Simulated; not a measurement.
# GeSbTe3: Y on a Ge site

Aim: put Y on a Ge site into a supercell of GeSbTe3, relax it, and see where its spin, its levels and any extra charge sit.

Method: DFT PBE, scalar-relativistic, plane waves, PAW.

**1. The system as given**

Symmetry: R3m, No. 160, trigonal system. Conventional cell: a = 4.207 Å, b = 4.207 Å, c = 29.614 Å, α = 90.00°, β = 90.00°, γ = 120.00°. Ge (site symmetry 3m) is surrounded by 6 Te at 2.86 to 3.14 Å. Sb (site symmetry 3m) is surrounded by 6 Te at 3.04 to 3.12 Å. Te (site symmetry 3m) has 3 Sb at 3.12 Å and 3 Ge at 3.14 Å as nearest neighbours. Around Te (site symmetry 3m) lie 3 Sb at 3.04 Å. Te (site symmetry 3m) is surrounded by 3 Ge at 2.86 Å.

Coordinates:

```cif
data_structure
_symmetry_space_group_name_H-M 'P 1'
_symmetry_Int_Tables_number 1
_cell_length_a 8.4139
_cell_length_b 11.1306
_cell_length_c 19.8918
_cell_angle_alpha 92.291
_cell_angle_beta 96.070
_cell_angle_gamma 100.893
_cell_volume 1815.64
loop_
_atom_site_label
_atom_site_type_symbol
_atom_site_fract_x
_atom_site_fract_y
_atom_site_fract_z
_atom_site_occupancy
Ge1 Ge 0.24909 0.09964 0.89673 1
Ge2 Ge 0.74909 0.09964 0.89674 1
Ge3 Ge 0.58243 0.43297 0.89673 1
Ge4 Ge 0.66576 0.26630 0.39674 1
Ge5 Ge 0.08243 0.43297 0.89673 1
Ge6 Ge 0.16576 0.26630 0.39674 1
Ge7 Ge 0.91576 0.76630 0.89674 1
Ge8 Ge 0.99909 0.59964 0.39674 1
Ge9 Ge 0.41576 0.76630 0.89674 1
Ge10 Ge 0.49909 0.59964 0.39673 1
Ge11 Ge 0.33243 0.93297 0.39673 1
Ge12 Ge 0.83243 0.93297 0.39673 1
Sb1 Sb 0.16571 0.06628 0.59655 1
Sb2 Sb 0.66571 0.06628 0.59655 1
Sb3 Sb 0.49904 0.39962 0.59655 1
Sb4 Sb 0.58237 0.23295 0.09655 1
Sb5 Sb 0.99904 0.39962 0.59655 1
Sb6 Sb 0.08238 0.23295 0.09655 1
Sb7 Sb 0.83237 0.73295 0.59655 1
Sb8 Sb 0.91571 0.56628 0.09655 1
Sb9 Sb 0.33238 0.73295 0.59655 1
Sb10 Sb 0.41571 0.56628 0.09655 1
Sb11 Sb 0.24904 0.89962 0.09655 1
Sb12 Sb 0.74904 0.89962 0.09655 1
Te1 Te 0.41598 0.16639 0.49754 1
Te2 Te 0.91598 0.16639 0.49754 1
Te3 Te 0.74932 0.49973 0.49754 1
Te4 Te 0.83265 0.33306 0.99754 1
Te5 Te 0.24932 0.49973 0.49754 1
Te6 Te 0.33265 0.33306 0.99754 1
Te7 Te 0.08265 0.83306 0.49754 1
Te8 Te 0.16598 0.66639 0.99754 1
Te9 Te 0.58265 0.83306 0.49754 1
Te10 Te 0.66598 0.66639 0.99754 1
Te11 Te 0.49932 0.99973 0.99754 1
Te12 Te 0.99932 0.99973 0.99754 1
Te13 Te 0.33024 0.13210 0.18886 1
Te14 Te 0.83024 0.13210 0.18886 1
Te15 Te 0.66357 0.46543 0.18886 1
Te16 Te 0.74691 0.29876 0.68886 1
Te17 Te 0.16357 0.46543 0.18886 1
Te18 Te 0.24691 0.29876 0.68886 1
Te19 Te 0.99691 0.79876 0.18886 1
Te20 Te 0.08024 0.63210 0.68886 1
Te21 Te 0.49691 0.79876 0.18886 1
Te22 Te 0.58024 0.63210 0.68886 1
Te23 Te 0.41357 0.96543 0.68886 1
Te24 Te 0.91357 0.96543 0.68886 1
Te25 Te 0.08898 0.03559 0.32031 1
Te26 Te 0.58898 0.03559 0.32032 1
Te27 Te 0.42231 0.36892 0.32032 1
Te28 Te 0.50564 0.20226 0.82031 1
Te29 Te 0.92231 0.36892 0.32032 1
Te30 Te 0.00564 0.20226 0.82031 1
Te31 Te 0.75564 0.70226 0.32031 1
Te32 Te 0.83898 0.53559 0.82031 1
Te33 Te 0.25564 0.70226 0.32031 1
Te34 Te 0.33898 0.53559 0.82031 1
Te35 Te 0.17231 0.86892 0.82032 1
Te36 Te 0.67231 0.86892 0.82032 1
```

The runs take a perfect supercell of 60 atoms; the defect goes to fractional position (0.249, 0.100, 0.897).

**2. The perfect supercell**

File input.yaml:

```yaml
crystal:
  lattice:
    - [-4.20696, -7.28667, 0.0]
    - [10.5174, -3.643334, 1.0e-06]
    - [0.0, 2.42889, 19.742925]
  atoms:
    - { symbol: Ge, position: [0.249093, 0.099637, 0.896735] }
    - { symbol: Ge, position: [0.749093, 0.099637, 0.896735] }
    - { symbol: Ge, position: [0.582426, 0.43297, 0.896734] }
    - { symbol: Ge, position: [0.66576, 0.266304, 0.396736] }
    - { symbol: Ge, position: [0.082426, 0.43297, 0.896734] }
    - { symbol: Ge, position: [0.16576, 0.266304, 0.396736] }
    - { symbol: Ge, position: [0.91576, 0.766304, 0.896736] }
    - { symbol: Ge, position: [0.999093, 0.599637, 0.396735] }
    - { symbol: Ge, position: [0.41576, 0.766304, 0.896736] }
    - { symbol: Ge, position: [0.499093, 0.599637, 0.396735] }
    - { symbol: Ge, position: [0.332426, 0.93297, 0.396734] }
    - { symbol: Ge, position: [0.832426, 0.93297, 0.396734] }
    - { symbol: Sb, position: [0.165708, 0.066283, 0.596549] }
    - { symbol: Sb, position: [0.665708, 0.066283, 0.596549] }
    - { symbol: Sb, position: [0.499042, 0.399617, 0.596551] }
    - { symbol: Sb, position: [0.582375, 0.23295, 0.09655] }
    - { symbol: Sb, position: [0.999042, 0.399617, 0.596551] }
    - { symbol: Sb, position: [0.082375, 0.23295, 0.09655] }
    - { symbol: Sb, position: [0.832375, 0.73295, 0.59655] }
    - { symbol: Sb, position: [0.915708, 0.566283, 0.096549] }
    - { symbol: Sb, position: [0.332375, 0.73295, 0.59655] }
    - { symbol: Sb, position: [0.415708, 0.566283, 0.096549] }
    - { symbol: Sb, position: [0.249042, 0.899617, 0.096551] }
    - { symbol: Sb, position: [0.749042, 0.899617, 0.096551] }
    - { symbol: Te, position: [0.415983, 0.166393, 0.497539] }
    - { symbol: Te, position: [0.915983, 0.166393, 0.497539] }
    - { symbol: Te, position: [0.749317, 0.499727, 0.497541] }
    - { symbol: Te, position: [0.83265, 0.33306, 0.99754] }
    - { symbol: Te, position: [0.249317, 0.499727, 0.497541] }
    - { symbol: Te, position: [0.33265, 0.33306, 0.99754] }
    - { symbol: Te, position: [0.08265, 0.83306, 0.49754] }
    - { symbol: Te, position: [0.165983, 0.666393, 0.997539] }
    - { symbol: Te, position: [0.58265, 0.83306, 0.49754] }
    - { symbol: Te, position: [0.665983, 0.666393, 0.997539] }
    - { symbol: Te, position: [0.499317, 0.999727, 0.997541] }
    - { symbol: Te, position: [0.999317, 0.999727, 0.997541] }
    - { symbol: Te, position: [0.33024, 0.132096, 0.188864] }
    - { symbol: Te, position: [0.83024, 0.132096, 0.188864] }
    - { symbol: Te, position: [0.663573, 0.465429, 0.188863] }
    - { symbol: Te, position: [0.746906, 0.298762, 0.688862] }
    - { symbol: Te, position: [0.163573, 0.465429, 0.188862] }
    - { symbol: Te, position: [0.246906, 0.298762, 0.688862] }
    - { symbol: Te, position: [0.996906, 0.798762, 0.188862] }
    - { symbol: Te, position: [0.08024, 0.632096, 0.688864] }
    - { symbol: Te, position: [0.496906, 0.798762, 0.188862] }
    - { symbol: Te, position: [0.58024, 0.632096, 0.688864] }
    - { symbol: Te, position: [0.413573, 0.965429, 0.688863] }
    - { symbol: Te, position: [0.913573, 0.965429, 0.688863] }
    - { symbol: Te, position: [0.088976, 0.03559, 0.320314] }
    - { symbol: Te, position: [0.588977, 0.035591, 0.320317] }
    - { symbol: Te, position: [0.42231, 0.368924, 0.320316] }
    - { symbol: Te, position: [0.505643, 0.202257, 0.820315] }
    - { symbol: Te, position: [0.92231, 0.368924, 0.320316] }
    - { symbol: Te, position: [0.005643, 0.202257, 0.820315] }
    - { symbol: Te, position: [0.755643, 0.702257, 0.320315] }
    - { symbol: Te, position: [0.838976, 0.53559, 0.820314] }
    - { symbol: Te, position: [0.255643, 0.702257, 0.320315] }
    - { symbol: Te, position: [0.338976, 0.53559, 0.820314] }
    - { symbol: Te, position: [0.17231, 0.868924, 0.820316] }
    - { symbol: Te, position: [0.67231, 0.868924, 0.820316] }
basis:
  ecutwfc: 420
  fft_grid_basis: typed
kpoints:
  mp_grid: { grid: [2, 1, 1] }
hamiltonian:
  xc: pbe
  pseudopotentials: { kind: paw }
scf:
  occupations: { method: gaussian, width: 0.05 }
output:
  forces: true
  stress: false
  eigenvalues: true
  bader: false
  write_density: true
  volumetric_format: npy
```

Run with:

```sh
$ dft run input.yaml --threads 8 --pin off --max-ram 16384MiB --backend cpu --events-out ev --progress --plain --runs-dir out
```

Log (excerpt; [...] marks lines left out):

```text
Warning: the atoms were moved onto the symmetric positions of the space group found under crystal.symmetry.tolerance 1.0e-5 (fractional; no operation is sought that the atoms, as they stand in a round, miss by more than twice it, and no atom is moved by as much as it), and the run uses [...]
Warning: RAYON_NUM_THREADS=8 ignored (pool sized by the plan → 8); use --threads N
[...]
Pseudopotentials: kind: paw
Pseudopotential: Ge, paw, valence charge 14, recommended cutoff 420 eV (normal), Ge.paw
Pseudopotential: Sb, paw, valence charge 15, recommended cutoff 420 eV (normal), Sb.paw
Pseudopotential: Te, paw, valence charge 16, recommended cutoff 420 eV (normal), Te.paw
Functional definition: PBE
[...]
Crystal: 60 atoms, lattice volume = 1815.642 Å³
Basis set: ecut = 420 eV, 35507 PW (Γ), exchange–correlation on 120×150×270 points (8 copies of the dense FFT grid, shifted against one another)
Bands: 555, of which v1, the nominal top of the filled ones, is band 462 counted from 1 (461 counted from 0)
Symmetry: 12 space group operations
Space group: R3m (ITA 160), of the structure as read, at distance tolerance 1.2e-4 Å
k-points: 2
[...]
SCF iter   1: F=—  HF=-380635.581518 eV  |F-HF|=—  |Δ(HF+E_count)|=         —  Δρ=2.02e-3  dr2=1.72e-1  ethr=1.77e-3  ⟨swp⟩=6.0  Hψ=4080  notcnv=0  defer=40
[...]
SCF iter  10: F=-380635.525115 eV  HF=-380635.525115 eV  |F-HF|=1.42e-8  |Δ(HF+E_count)|=   4.10e-8  Δρ=7.87e-7  dr2=3.81e-8  ethr=1.08e-11  ⟨swp⟩=12.5  Hψ=6142  notcnv=0
[...]
SCF converged after 10 iterations
Free energy (F): -380635.525115 eV
[...]
E sigma→0 (E₀):  -380635.496573 eV
Entropy (-TS):   -0.057085 eV (-0.951 meV/atom)
Fermi energy:    8.924769 eV
[...]
--- Forces (eV/Å), atoms counted from 1 ---
  atom   1  Ge    -0.05372247     0.07597271    -0.03849317
  atom   2  Ge    -0.05372247     0.07597271    -0.03849317
  atom   3  Ge    -0.05372247     0.07597271    -0.03849317
  atom   4  Ge    -0.05372247     0.07597271    -0.03849317
  atom   5  Ge    -0.05372247     0.07597271    -0.03849317
  atom   6  Ge    -0.05372247     0.07597271    -0.03849317
  atom   7  Ge    -0.05372247     0.07597271    -0.03849317
  atom   8  Ge    -0.05372247     0.07597271    -0.03849317
[...]
--- Band table (eV) ---
[...]
```

Wall time 55 s (8 threads of Arm Neoverse N1, shared host); peak memory 8.2 GiB.

**3. Relaxing the defect cell**


Changes to input.yaml since step 2:

```diff
@@ -6,3 +6,3 @@
   atoms:
-    - { symbol: Ge, position: [0.249093, 0.099637, 0.896735] }
+    - { symbol: "Y", position: [0.2403655601, 0.1018563031, 0.8933122142], spin: 0.5 }
     - { symbol: Ge, position: [0.749093, 0.099637, 0.896735] }
@@ -35,3 +35,3 @@
     - { symbol: Te, position: [0.249317, 0.499727, 0.497541] }
-    - { symbol: Te, position: [0.33265, 0.33306, 0.99754] }
+    - { symbol: Te, position: [0.3348869385, 0.3358381893, 0.9973667952] }
     - { symbol: Te, position: [0.08265, 0.83306, 0.49754] }
@@ -40,4 +40,4 @@
     - { symbol: Te, position: [0.665983, 0.666393, 0.997539] }
-    - { symbol: Te, position: [0.499317, 0.999727, 0.997541] }
-    - { symbol: Te, position: [0.999317, 0.999727, 0.997541] }
+    - { symbol: Te, position: [0.5001315972, 0.9968314312, 0.9959712939] }
+    - { symbol: Te, position: [1.0019909837, 0.9994568538, 0.9997682789] }
     - { symbol: Te, position: [0.33024, 0.132096, 0.188864] }
@@ -57,5 +57,5 @@
     - { symbol: Te, position: [0.42231, 0.368924, 0.320316] }
-    - { symbol: Te, position: [0.505643, 0.202257, 0.820315] }
+    - { symbol: Te, position: [0.5115758547, 0.2013936523, 0.8207266066], spin: 0.5 }
     - { symbol: Te, position: [0.92231, 0.368924, 0.320316] }
-    - { symbol: Te, position: [0.005643, 0.202257, 0.820315] }
+    - { symbol: Te, position: [0.0043851593, 0.2025016105, 0.8193846358], spin: 0.5 }
     - { symbol: Te, position: [0.755643, 0.702257, 0.320315] }
@@ -64,4 +64,6 @@
     - { symbol: Te, position: [0.338976, 0.53559, 0.820314] }
-    - { symbol: Te, position: [0.17231, 0.868924, 0.820316] }
+    - { symbol: Te, position: [0.1728520543, 0.8757825667, 0.8210220431], spin: 0.5 }
     - { symbol: Te, position: [0.67231, 0.868924, 0.820316] }
+magnetization:
+  spin_polarized: true
 basis:
@@ -79,5 +81,10 @@
   stress: false
-  eigenvalues: true
+  eigenvalues: false
   bader: false
-  write_density: true
+  write_density: false
   volumetric_format: npy
+  populations: true
+relax:
+  adjacent_minimum: "off"
+  max_steps: 30
+  f_tol: 0.05
```

Run with:

```sh
$ dft run input.yaml --threads 8 --pin off --max-ram 16384MiB --backend cpu --events-out ev --progress --plain --runs-dir out
```

Log:

```text
settings of this run that can trade accuracy for cost: output.eigenvalues: false. Do not mix this run's numbers with those of runs without the same settings; the input reference describes each key
Warning: RAYON_NUM_THREADS=8 ignored (pool sized by the plan → 8); use --threads N
Engine: dft, aarch64-unknown-linux-gnu
[... 1 set-up line as earlier in the session ...]
Pseudopotential: Y, paw, valence charge 11, recommended cutoff 420 eV (normal), Y.paw
[... 4 set-up lines as earlier in the session ...]
  parameter kappa = 0.804
  parameter beta = 0.06672455060314922
  exchange = pbe_x(kappa = kappa, mu = beta*pi^2/3)
  correlation = pbe_c(beta = beta)
Crystal: 60 atoms, lattice volume = 1815.642 Å³
Basis set: ecut = 420 eV, 35507 PW (Γ), exchange–correlation on 120×150×270 points (8 copies of the dense FFT grid, shifted against one another)
Bands: 554, of which v1, the nominal top of the filled ones, is band 461 counted from 1 (460 counted from 0)
Symmetry: 1 space group operations
Space group: P1 (ITA 1), of the structure as read, at distance tolerance 1.2e-4 Å
Magnetic group: BNS 1.1 (UNI 1), of the structure as read, at distance tolerance 1.2e-4 Å
k-points: 2
Non-local potential: Y, projectors of the file, l = 0: 3, l = 1: 2, l = 2: 2, l = 3: 1
Non-local potential: Ge, projectors of the file, l = 0: 2, l = 1: 2, l = 2: 3, l = 3: 1
Non-local potential: Sb, projectors of the file, l = 0: 2, l = 1: 2, l = 2: 2, l = 3: 2
Non-local potential: Te, projectors of the file, l = 0: 2, l = 1: 2, l = 2: 2, l = 3: 2
PAW form: soft (Blöchl's): semilocal exchange-correlation on the pseudo side does not see the compensation charge
PAW one-centre angular grid: Y, 590 points (default); XC on 64 Gauss nodes
PAW one-centre angular grid: Ge, 590 points (default); XC on 64 Gauss nodes
PAW one-centre angular grid: Sb, 590 points (default); XC on 64 Gauss nodes
PAW one-centre angular grid: Te, 590 points (default); XC on 64 Gauss nodes
Initial density: superposition of atomic densities (chi_scale 0.1, normalization cell, long waves kept (reshape's long-wave potential 0.52 eV rms))
Starting moments: Σ|m| = 2 μB on 4 of 60 sites
Initial wavefunctions: pseudopotential atomic-orbital guess
Functional: x = pbe(κ = 0.804, μ = 0.2195149727645171), c = pbe(β = 0.06672455060314922)
SCF iter   1: F=—  HF=-380199.679915 eV  |F-HF|=—  |Δ(HF+E_count)|=         —  Δρ=1.24e-2 (↑1.12e-2 ↓1.24e-2)  dr2=1.73e2  dr2_m=4.80e-2  M=0.651 μB ∫|m|=0.977 μB  β_m=0.30  ethr=3.10e-3  ⟨swp⟩=6.0  Hψ=7967  notcnv=0  defer=35
Mixer restart at iter 1: flushing history
preconditioner: auto → Kerker (q_TF=auto, 2.436 Å⁻¹)  [metal: Δε(μ)=0.028 eV  Ē_g=8.190 eV  σ=0.050 eV  W_gap=0.29  n_scr=438 (ndim 8)  ℏωp=15.7 eV  f_vac=0.004  D(μ)=47.68/eV (n_scr^D=314)]
spin=Collinear: Kerker preconditioning applied to the charge; magnetization (m = ρ↑ − ρ↓) channel mixes plain (no charge-response kernel on spin).
SCF iter   2: F=—  HF=-380197.955608 eV  |F-HF|=—  |Δ(HF+E_count)|=    1.72e0  Δρ=9.78e-3 (↑8.59e-3 ↓9.78e-3)  dr2=1.20e2  dr2_m=2.99e-2  M=0.520 μB ∫|m|=0.823 μB  β_m=0.62  ethr=3.10e-3  ⟨swp⟩=2.0  Hψ=2565  notcnv=0  defer=100
SCF iter   3: F=—  HF=-380191.720259 eV  |F-HF|=—  |Δ(HF+E_count)|=    6.24e0  Δρ=2.74e-3 (↑2.74e-3 ↓2.53e-3)  dr2=9.19e0  dr2_m=1.44e-3  M=0.111 μB ∫|m|=0.272 μB  β_m=0.74  ethr=3.10e-3  ⟨swp⟩=3.0  Hψ=3808  notcnv=0  defer=340
SCF iter   4: F=—  HF=-380191.715551 eV  |F-HF|=—  |Δ(HF+E_count)|=   4.71e-3  Δρ=1.62e-3 (↑1.62e-3 ↓1.58e-3)  dr2=1.71e0  dr2_m=2.18e-4  M=0.031 μB ∫|m|=0.104 μB  β_m=0.75  ethr=9.98e-4  ⟨swp⟩=2.5  Hψ=3472  notcnv=0  defer=336
[... 144 lines left out ...]
    - { symbol: Te, position: [0.9971895886465074, 1.0017828885772204, 0.9983227194137396] }
    - { symbol: Te, position: [0.33240998531933064, 0.13128891464499595, 0.18689734830318416] }
    - { symbol: Te, position: [0.8297659681211547, 0.13582964467853637, 0.18930325863068764] }
    - { symbol: Te, position: [0.667222244461142, 0.4657620743076938, 0.18763706801124122] }
    - { symbol: Te, position: [0.7467187330508694, 0.3006460958958117, 0.6797893820018742] }
    - { symbol: Te, position: [0.1658801012876016, 0.4671947493302386, 0.18825234392356258] }
    - { symbol: Te, position: [0.2497686942503622, 0.2992198138975203, 0.6862370049550093] }
    - { symbol: Te, position: [1.004901502313993, 0.7979199168276039, 0.1877099301678602] }
    - { symbol: Te, position: [0.0823661023715265, 0.6266451284773449, 0.6838169245801778] }
    - { symbol: Te, position: [0.49654449355503033, 0.7997903751826525, 0.1890163001464656] }
    - { symbol: Te, position: [0.5816670173857506, 0.630965522035402, 0.6864318547104834] }
    - { symbol: Te, position: [0.4130014241276633, 0.9630249310823307, 0.6871772180736153] }
    - { symbol: Te, position: [0.9161602571527354, 0.9657596577314379, 0.6882042635537668] }
    - { symbol: Te, position: [0.0845616017331884, 0.03537878227433539, 0.3234660451149257] }
    - { symbol: Te, position: [0.5876179283387598, 0.035582929317915825, 0.32467121745314975] }
    - { symbol: Te, position: [0.4146468008703702, 0.3662417220833202, 0.320366156508754] }
    - { symbol: Te, position: [0.5148815690891704, 0.2086029206322932, 0.8201349460026316] }
    - { symbol: Te, position: [0.920180245032468, 0.36928341003455967, 0.32270201940956383] }
    - { symbol: Te, position: [-0.003839923119765498, 0.20717461037180018, 0.8204767960589995] }
    - { symbol: Te, position: [0.7562404985408829, 0.7034615697135994, 0.3213080644603844] }
    - { symbol: Te, position: [0.8342781870945483, 0.5374729473288383, 0.8211600801486103] }
    - { symbol: Te, position: [0.25295224162435925, 0.7023228357201255, 0.32301125987927976] }
    - { symbol: Te, position: [0.3376466875254775, 0.5320620457158806, 0.8225507269392169] }
    - { symbol: Te, position: [0.17282436741076113, 0.8611047661644547, 0.8228992319859207] }
    - { symbol: Te, position: [0.6691075248872622, 0.8686058267355639, 0.8222888141324406] }
--- Löwdin populations: 60 sites ---
  site symbol       q [e]    m [muB]
     0      Y     10.4931     0.0000
     1     Ge     14.0835     0.0000
     2     Ge     14.0949    -0.0000
     3     Ge     14.0975    -0.0000
     4     Ge     14.0881     0.0000
     5     Ge     14.1065     0.0000
     6     Ge     14.0819    -0.0000
     7     Ge     14.0947     0.0000
     8     Ge     14.0949    -0.0000
     9     Ge     14.0977     0.0000
    10     Ge     14.1041     0.0000
    11     Ge     14.0888    -0.0000
    12     Sb     14.7252     0.0000
    13     Sb     14.7290     0.0000
    14     Sb     14.7156     0.0000
    15     Sb     14.7249     0.0000
    16     Sb     14.7237    -0.0000
    17     Sb     14.7232    -0.0000
    18     Sb     14.7279    -0.0000
    19     Sb     14.7321    -0.0000
    20     Sb     14.7302     0.0000
    21     Sb     14.7193    -0.0000
    22     Sb     14.7295     0.0000
    23     Sb     14.7058     0.0000
    24     Te     16.0413    -0.0000
    25     Te     16.0403    -0.0000
    26     Te     16.0287     0.0000
    27     Te     16.0418    -0.0000
    28     Te     16.0330    -0.0000
    29     Te     16.1160    -0.0000
    30     Te     16.0226     0.0000
    31     Te     16.0446    -0.0000
    32     Te     16.0380    -0.0000
    33     Te     16.0340     0.0000
    34     Te     16.1311    -0.0000
    35     Te     16.1395     0.0000
    36     Te     16.0673    -0.0000
    37     Te     16.0486     0.0000
    38     Te     16.0686     0.0000
    39     Te     16.0181    -0.0000
    40     Te     16.0583     0.0000
    41     Te     16.0696    -0.0000
    42     Te     16.0445    -0.0000
    43     Te     16.0530    -0.0000
    44     Te     16.0263     0.0000
    45     Te     16.0587    -0.0000
    46     Te     16.0621    -0.0000
    47     Te     16.0688    -0.0000
    48     Te     15.9087    -0.0000
    49     Te     15.9007     0.0000
    50     Te     15.8905    -0.0000
    51     Te     16.0214    -0.0000
    52     Te     15.8916     0.0000
    53     Te     16.0283     0.0000
    54     Te     15.8994    -0.0000
    55     Te     15.8916     0.0000
    56     Te     15.8936    -0.0000
    57     Te     15.8890    -0.0000
    58     Te     16.0325     0.0000
    59     Te     15.8887    -0.0000
  spilling = 0.002494 (of n_electrons = 921.000000)
settings of this run that can trade accuracy for cost: output.eigenvalues: false. Do not mix this run's numbers with those of runs without the same settings; the input reference describes each key
```

Run time: 12 min. Hardware: 8 threads of Arm Neoverse N1, shared host; peak memory 9.4 GiB.

```tsv
step	energy from step 1 (eV)	largest force component (eV/Å)
1	0.000	2.275
2	-0.574	0.225
3	-0.685	0.115
4	-0.706	0.073
5	-0.714	0.035
```

[end of part 1 of 2]
